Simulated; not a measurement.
# Te: stress in a strained cell

Te is deformed so: zz strain of -2 %. What stress and forces result, by LAPW, PAW and all-electron datasets made for the crystal?

Computed with an electronic-structure code (DFT PBE, scalar-relativistic, unless a step's input says otherwise).

### Step 1. The system as given

Symmetry: P3_121, No. 152, trigonal system. The conventional cell has a = 4.458 Å, b = 4.458 Å, c = 5.925 Å, α = 90.00°, β = 90.00°, γ = 120.00°. Around Te (site symmetry 2) lie 2 Te at 2.79 Å.

As a file:

```
Te
1.0
     4.45800    0.00000    0.00000
    -2.22900    3.86074    0.00000
     0.00000    0.00000    5.92500
Te
3
Direct
  0.74500 0.00000 0.33333
  0.00000 0.74500 0.66667
  0.25500 0.25500 0.00000
```

Atoms are numbered in the order of the input: Te1, Te2, Te3.

### Step 2. The deformed structure

Space group P3_121 before, P3_121 after.

### Step 3. All-electron LAPW

File input.yaml:

```yaml
crystal:
  lattice:
    - [4.4579994587, 0.0, 0.0]
    - [-2.2289997294, 3.8607407813, 0.0]
    - [0.0, 0.0, 5.8065]
  atoms:
    - { symbol: Te, position: [0.745, 0.0, 0.3333333333] }
    - { symbol: Te, position: [0.0, 0.745, 0.6666666667] }
    - { symbol: Te, position: [0.255, 0.255, 0.0] }
kpoints:
  mp_grid: { grid: [9, 9, 6] }
  band_path:
    path:
      - [0.0, 0.0, 0.0]
      - [0.5, 0.0, 0.0]
      - [0.3333333333, 0.3333333333, 0.0]
      - [0.0, 0.0, 0.0]
      - [0.0, 0.0, 0.5]
      - [0.5, 0.0, 0.5]
      - [0.3333333333, 0.3333333333, 0.5]
      - [0.0, 0.0, 0.5]
      - [0.5, 0.0, 0.5]
    npoints: 5
scf:
  occupations: { method: fermi_dirac, width: 0.08 }
hamiltonian:
  xc: pbe
  pseudopotentials: { kind: all_electron, lapw: { basis_error: 0.0005 } }
output:
  forces: true
  stress: true
  eigenvalues: true
```

Started as:

```console
dft run input.yaml --threads 1 --pin off --max-ram 4096MiB --backend cpu --events-out ev --progress --plain --runs-dir out
```

What it wrote, cut to the lines that bear on the results:

```text
LAPW: plane waves up to 8.560 Å⁻¹, error target 5.0e-4 eV per atom; small_component_spin mean_spin; Te in spheres of 1.380 Å, 24 of its electrons in bands, Dirac shells []
[...]
Pseudopotentials: kind: all_electron
Pseudopotential: Te, LAPW, valence charge 24, Koelling and Harmon's equation, gaussian nucleus
Functional definition: PBE
[...]
Crystal: 3 atoms, lattice volume = 99.937 Å³
Basis set: ecut = 279.1580886142093 eV, 1023 PW (Γ), exchange–correlation at level 2
Bands: 44, of which v1, the nominal top of the filled ones, is band 36 counted from 1 (35 counted from 0)
Symmetry: 6 space group operations
Space group: P3121 (ITA 152), of the structure as read, at distance tolerance 4.6e-5 Å
k-points: 62 of 486 (time reversal used)
[...]
SCF iter   1: F=—  HF=-554652.975795 eV  |F-HF|=—  |Δ(HF+E_count)|=         —  Δρ=1.32e-2  dr2=1.33e-1  ethr=1.85e-4  ⟨swp⟩=3.0  Hψ=17971  notcnv=0
[...]
the basis was enlarged: its passes take 774.0 KiB over the memory plan, 1 of 1 planned eigensolver slots
[...]
SCF iter   8: F=-554652.961556 eV  HF=-554652.961556 eV  |F-HF|=5.59e-9  |Δ(HF+E_count)|=   1.83e-7  Δρ=1.73e-6  dr2=3.39e-9  ethr=1.76e-10  ⟨swp⟩=3.0  Hψ=8518  notcnv=0
[...]
NSCF: frozen V_eff on 41 k-points
SCF converged after 8 iterations
Free energy (F): -554652.961556 eV
[...]
E sigma→0 (E₀):  -554652.960812 eV
Entropy (-TS):   -0.001487 eV (-0.496 meV/atom)
Fermi energy:    11.299330 eV
[...]
--- Forces (eV/Å), atoms counted from 1 ---
  atom   1  Te    -0.80958527    -0.00000000    -0.00000000
  atom   2  Te     0.40479264    -0.70112141     0.00000000
  atom   3  Te     0.40479264     0.70112141     0.00000000
[...]
--- Stress (GPa, compression-positive) ---
        3.979829       0.000000       0.000000
        0.000000       3.979829      -0.000000
        0.000000      -0.000000       6.238657
  P = ⅓ Tr σ = 4.7328 GPa (47.328 kbar)
--- Band table (eV; the first three rows and the last of 62) ---
[...]
```

It took 80 s on 1 thread of Intel Xeon Platinum 8488C (Sapphire Rapids), shared host; peak memory 0.57 GiB.

Read from it: pressure 4.73 GPa; gap 0.26 eV, indirect from L–H to H; largest force 0.810 eV/Å.

### Step 4. PAW on the default files

File input.yaml:

```yaml
crystal:
  lattice:
    - [4.4579994587, 0.0, 0.0]
    - [-2.2289997294, 3.8607407813, 0.0]
    - [0.0, 0.0, 5.8065]
  atoms:
    - { symbol: Te, position: [0.745, 0.0, 0.3333333333] }
    - { symbol: Te, position: [0.0, 0.745, 0.6666666667] }
    - { symbol: Te, position: [0.255, 0.255, 0.0] }
kpoints:
  mp_grid: { grid: [9, 9, 6] }
scf:
  occupations: { method: fermi_dirac, width: 0.08 }
hamiltonian:
  xc: pbe
  pseudopotentials: { kind: paw }
output:
  forces: true
  stress: true
  eigenvalues: true
  efg: { contact_densities: true }
```

Started as:

```console
dft run input.yaml --threads 1 --pin off --max-ram 4096MiB --backend cpu --events-out ev --progress --plain --runs-dir out
```

What it wrote, cut to the lines that bear on the results:

```text
Te: output.efg is read without spin–orbit coupling, which moves field gradients at and beside such atoms by some per cent and up to a factor of two; PAW files take it under magnetization.noncollinear and magnetization.spin_orbit
[...]
Pseudopotentials: kind: paw
Pseudopotential: Te, paw, valence charge 16, recommended cutoff 420 eV (normal)
[... 1 set-up line as earlier in the session ...]
[...]
Crystal: 3 atoms, lattice volume = 99.937 Å³
Basis set: ecut = 420 eV, 1969 PW (Γ), exchange–correlation on 60×60×80 points (8 copies of the dense FFT grid, shifted against one another)
Bands: 29, of which v1, the nominal top of the filled ones, is band 24 counted from 1 (23 counted from 0)
[... 2 set-up lines as earlier in the session ...]
k-points: 62 of 486 (time reversal used)
[...]
  atom   1  Te    -0.81371233    -0.00000000    -0.00000000
  atom   2  Te     0.40685616    -0.70469555     0.00000000
  atom   3  Te     0.40685616     0.70469555     0.00000000
[...]
--- Stress (GPa, compression-positive) ---
        3.969907      -0.000000       0.000000
       -0.000000       3.969907      -0.000000
        0.000000      -0.000000       6.236773
  P = ⅓ Tr σ = 4.7255 GPa (47.255 kbar)
--- PAW observables at the nuclei: V_zz in 10²¹ V/m², potentials from the cell's mean, atoms counted from 1 ---
  atom   1  Te V_zz =   -59.052907   η = 0.3544   by run symmetry: allowed
            electrostatic potential = -8647.484625 V   contact ρ = 1468778.814266 e/Å³
  atom   2  Te V_zz =   -59.052907   η = 0.3544   by run symmetry: allowed
            electrostatic potential = -8647.484625 V   contact ρ = 1468778.814269 e/Å³
  atom   3  Te V_zz =   -59.052907   η = 0.3544   by run symmetry: allowed
            electrostatic potential = -8647.484625 V   contact ρ = 1468778.814269 e/Å³
--- Band table (eV; the first three rows and the last of 62) ---
[...]
```

Wall time 11 s (1 thread of Intel Xeon Platinum 8488C (Sapphire Rapids), shared host); peak memory 0.46 GiB.

Result: pressure 4.73 GPa; gap on the k mesh 0.29 eV; largest force 0.814 eV/Å; Vzz Te1 -59.1 (η = 0.35) (10²¹ V/m²).

### Step 5. All-electron PAW on datasets made for the crystal

Edit input.yaml of step 4 so:

```diff
@@ -15,3 +15,3 @@
   xc: pbe
-  pseudopotentials: { kind: paw }
+  pseudopotentials: { kind: all_electron, datasets: crystal }
 output:
```

Started as:

```console
dft run input.yaml --threads 1 --pin off --max-ram 4096MiB --backend cpu --events-out ev --progress --plain --runs-dir out
```

What it wrote:

```text
hamiltonian.pseudopotentials.datasets: crystal makes datasets for this crystal and solves the spheres of its atoms anew in each pass: cutoff 140.0 eV, the density's 700.0 eV; for an error of 0.50 meV an atom under PBE, 1.5 meV for the cell; an energy difference from a run of another recipe may be off by several times the error for the cell, under r2SCAN by more, where some 0.1 meV an atom stays at smaller errors; Te in spheres of 1.376 Å, 6 of its electrons in bands, 10 on its site; only band paths and densities of states list, in semicore columns, the levels of the semicore shells that are solved separately: 4d of Te
Te: output.efg is read without spin–orbit coupling, which moves field gradients at and beside such atoms by some per cent and up to a factor of two; PAW files take it under magnetization.noncollinear and magnetization.spin_orbit
Engine: dft
[... 1 set-up line as earlier in the session ...]
Pseudopotential: Te, paw, valence charge 16, recommended cutoff 140 eV (normal), Koelling and Harmon's equation, gaussian nucleus
[... 1 set-up line as earlier in the session ...]
  parameter kappa = 0.804
  parameter beta = 0.06672455060314922
  exchange = pbe_x(kappa = kappa, mu = beta*pi^2/3)
  correlation = pbe_c(beta = beta)
Crystal: 3 atoms, lattice volume = 99.937 Å³
Basis set: ecut = 140 eV, 377 PW (Γ), exchange–correlation on 40×40×54 points (8 copies of the dense FFT grid, shifted against one another)
Bands: 13, of which v1, the nominal top of the filled ones, is band 9 counted from 1 (8 counted from 0)
[... 2 set-up lines as earlier in the session ...]
k-points: 62 of 486 (time reversal used)
Non-local potential: Te, projectors of the file, l = 0: 1, l = 1: 1
PAW form: soft (Blöchl's): semilocal exchange-correlation on the pseudo side does not see the compensation charge
PAW one-centre angular grid: Te, 110 points (default); XC on its mesh's 1857 points in the sphere
Initial density: superposition of atomic densities (neutral atoms: chi_scale 0, normalization atom)
Initial wavefunctions: pseudopotential atomic-orbital guess
Functional: x = pbe(κ = 0.804, μ = 0.2195149727645171), c = pbe(β = 0.06672455060314922)
iter 1 solved again at ethr=1.14e-3 eV; its pass at ethr=1.00e-1 eV (dr2=2.04e-1 eV) is discarded
SCF iter   1: F=—  HF=-554652.973659 eV  |F-HF|=—  |Δ(HF+E_count)|=         —  Δρ=1.64e-2  dr2=1.99e-1  ethr=1.14e-3  ⟨swp⟩=5.5  Hψ=5770  notcnv=0
preconditioner: auto → Resta (q_TF=auto, 2.050 Å⁻¹)  ε∞=4.6  [insulator: Δε(μ)=0.343 eV  Ē_g=8.252 eV  σ=0.080 eV  W_gap=0.75  n_scr=20 (ndim 8)  ℏωp=15.8 eV  f_vac=0.000  D(μ)=0.04/eV (n_scr^D=0)  ε∞_Penn≈4.6]
SCF iter   2: F=—  HF=-554652.961028 eV  |F-HF|=—  |Δ(HF+E_count)|=   1.26e-2  Δρ=9.03e-3  dr2=6.02e-2  ethr=1.11e-3  ⟨swp⟩=2.1  Hψ=1469  notcnv=0  defer=3
iter 3 solved again at ethr=6.87e-6 eV; its pass at ethr=3.34e-4 eV (dr2=1.24e-3 eV) is discarded
SCF iter   3: F=—  HF=-554652.961565 eV  |F-HF|=—  |Δ(HF+E_count)|=   5.37e-4  Δρ=1.24e-3  dr2=1.20e-3  ethr=6.87e-6  ⟨swp⟩=2.4  Hψ=3876  notcnv=0  defer=2
SCF iter   4: F=—  HF=-554652.961847 eV  |F-HF|=—  |Δ(HF+E_count)|=   2.83e-4  Δρ=4.61e-4  dr2=2.06e-4  ethr=6.65e-6  ⟨swp⟩=2.0  Hψ=1398  notcnv=0  defer=1
SCF iter   5: F=—  HF=-554652.962004 eV  |F-HF|=—  |Δ(HF+E_count)|=   1.57e-4  Δρ=2.11e-4  dr2=4.35e-5  ethr=1.14e-6  ⟨swp⟩=2.8  Hψ=1484  notcnv=0  defer=1
SCF iter   6: F=—  HF=-554652.962001 eV  |F-HF|=—  |Δ(HF+E_count)|=   3.03e-6  Δρ=3.22e-5  dr2=1.55e-6  ethr=2.42e-7  ⟨swp⟩=2.5  Hψ=1442  notcnv=0  defer=1
SCF iter   7: F=—  HF=-554652.962004 eV  |F-HF|=—  |Δ(HF+E_count)|=   2.87e-6  Δρ=7.50e-6  dr2=1.04e-7  ethr=8.59e-9  ⟨swp⟩=3.3  Hψ=1854  notcnv=0
SCF iter   8: F=—  HF=-554652.962004 eV  |F-HF|=—  |Δ(HF+E_count)|=   1.38e-7  Δρ=1.30e-6  dr2=2.49e-9  ethr=5.76e-10  ⟨swp⟩=3.0  Hψ=1843  notcnv=0
SCF iter   9: F=-554652.962011 eV  HF=-554652.962011 eV  |F-HF|=6.34e-8  |Δ(HF+E_count)|=   6.25e-6  Δρ=1.29e-5  dr2=4.13e-8  ethr=1.38e-11  ⟨swp⟩=4.1  Hψ=2493  notcnv=0
SCF 1 converged in 9 iterations: F = -554652.962002 eV  dr2 = 4.13e-8
  Residual-converged pass: ⟨swp⟩=2.0  Hψ=1079  notcnv=0  max |occ|·‖R‖ = 6.3e-6 eV (tolerance 6.5e-6 eV)  dr2=4.12e-8  dr2_onsite=2.41e-9  max |Δocc| = 7.5e-9
SCF converged after 9 iterations
Free energy (F): -554652.962002 eV
Harris-Foulkes:  -554652.962002 eV  (|F-HF|=6.34e-8)
Internal energy: -554652.960514 eV  (E = F + TS)
E sigma→0 (E₀):  -554652.961258 eV
Entropy (-TS):   -0.001487 eV (-0.496 meV/atom)
Past the cutoff: the bands carry plane waves up to 1.75 times it, of which those up to 1.5 times it add -0.000276 eV an atom, each by itself; the spheres take 0.000151 eV an atom off the energy for waves past 1.75 times it
By the cutoff:   a pressure is off by up to 0.005 GPa (1.2 times the spheres' own share and the shells' term, over an atom's volume, and 0.004 GPa: a bound that held against runs at twice the plane waves)
Past the cutoffs: a stress includes 0.0009 GPa for waves and charges beyond them, in addition to the slope of what the spheres take
In the spheres:  the bands' charges fall short by 7.3e-7 e at most (sound up to 1e-3), those of shells solved beside the bands by 2.6e-7 e (sound up to 5e-4)
Fermi energy:    11.299379 eV
--- Per-component energies (eV) ---
  The terms above E_closure are by the made datasets' own strengths, without shells solved beside the bands.
--- Forces (eV/Å), atoms counted from 1 ---
  atom   1  Te    -0.81013302    -0.00000000     0.00000000
  atom   2  Te     0.40506651    -0.70159577     0.00000000
  atom   3  Te     0.40506651     0.70159577    -0.00000000
  max |Σ_I F_I| component: 0.00e0 eV/Å
--- Stress (GPa, compression-positive) ---
        3.979360      -0.000000       0.000000
       -0.000000       3.979360      -0.000000
        0.000000      -0.000000       6.239370
  P = ⅓ Tr σ = 4.7327 GPa (47.327 kbar)
  It holds what live shells' own plane waves past their cutoff add
--- PAW observables at the nuclei: V_zz in 10²¹ V/m², potentials from the cell's mean, atoms counted from 1 ---
  atom   1  Te V_zz =   -58.651969   η = 0.3528   by run symmetry: allowed
            electrostatic potential = -8647.458683 V   contact ρ = 1468620.047825 e/Å³
  atom   2  Te V_zz =   -58.651969   η = 0.3528   by run symmetry: allowed
            electrostatic potential = -8647.458683 V   contact ρ = 1468620.047814 e/Å³
  atom   3  Te V_zz =   -58.651969   η = 0.3528   by run symmetry: allowed
            electrostatic potential = -8647.458683 V   contact ρ = 1468620.047814 e/Å³
--- Band table (eV; the first three rows and the last of 62) ---
  k-point 0: bands = ["-2.8485", "0.7104", "0.7104", "7.7816", "8.1244", "8.1244", "9.3143", "9.3143", "10.3850", "12.2437", "12.2437", "12.8012", "15.9972"]
  k-point 1: bands = ["-2.7408", "-0.2942", "1.7542", "7.6611", "7.8511", "8.3877", "9.3522", "9.4187", "10.3251", "12.0626", "12.0794", "12.5485", "15.7936"]
  k-point 2: bands = ["-2.4203", "-1.1771", "2.6623", "7.1173", "8.0368", "8.4193", "9.5609", "9.5707", "10.1435", "11.8062", "11.8166", "12.0906", "15.3348"]
  k-point 61: bands = ["-1.0510", "-1.0510", "1.2143", "5.6697", "5.9775", "5.9775", "9.9280", "11.0894", "11.0894", "11.3820", "12.7923", "12.7923", "16.8315"]
  guard bands above this table: 0 of the run's 13 bands, where the rule asks 2: the bands that hold charge and the lowest empty level above them stay in the table. A level can be missing at the table's top as with no guard band: raise scf.n_extra_bands
```

Run time: 10 s. Hardware: 1 thread of Intel Xeon Platinum 8488C (Sapphire Rapids), shared host; peak memory 0.58 GiB.

This run gives: pressure 4.73 GPa; gap on the k mesh 0.29 eV; largest force 0.810 eV/Å; Vzz Te1 -58.7 (η = 0.35) (10²¹ V/m²).

### Step 6. Stress and forces compared

Stress (GPa, compression positive):

```csv
method,xx,yy,zz,yz,xz,xy
LAPW,3.98,3.98,6.24,0.00,0.00,0.00
PAW,3.97,3.97,6.24,0.00,0.00,0.00
crystal datasets,3.98,3.98,6.24,0.00,0.00,0.00
```

Forces (eV/Å):

```csv
atom,LAPW x,LAPW y,LAPW z,PAW x,PAW y,PAW z,crystal datasets x,crystal datasets y,crystal datasets z
Te1,-0.810,0.000,0.000,-0.814,0.000,0.000,-0.810,0.000,0.000
Te2,0.405,-0.701,0.000,0.407,-0.705,0.000,0.405,-0.702,0.000
Te3,0.405,0.701,0.000,0.407,0.705,0.000,0.405,0.702,0.000
```

| method | pressure (GPa) | gap on the k mesh (eV) | largest force (eV/Å) | Vzz Te1 (10²¹ V/m²) | SCF cycles, all passes |
| --- | --- | --- | --- | --- | --- |
| LAPW | 4.73 | 0.29 | 0.810 | – | 8 |
| PAW | 4.73 | 0.29 | 0.814 | -59.05 | 6 |
| crystal datasets | 4.73 | 0.29 | 0.810 | -58.65 | 9 |

### Step 7. Outcome

```
                                 quantity                                           value
                                 pressure  LAPW 4.73, PAW 4.73, crystal datasets 4.73 GPa
largest shear or deviatoric stress (LAPW)                                        1.51 GPa
```

**Reading.** The largest part of the stress beyond the pressure is 1.51 GPa in size, in the zz component; the atoms are carried along and not relaxed. No run of the undeformed cell stands beside it, so the pressure holds what the given cell had before the change. PAW: stress within 0.01 GPa of LAPW, forces within 4 meV/Å. Crystal datasets: stress within 0.01 GPa of LAPW, forces within 1 meV/Å. Spin-orbit coupling is left out, though the cell holds Te; in elements this heavy it can shift bands and gaps by tenths of an eV.
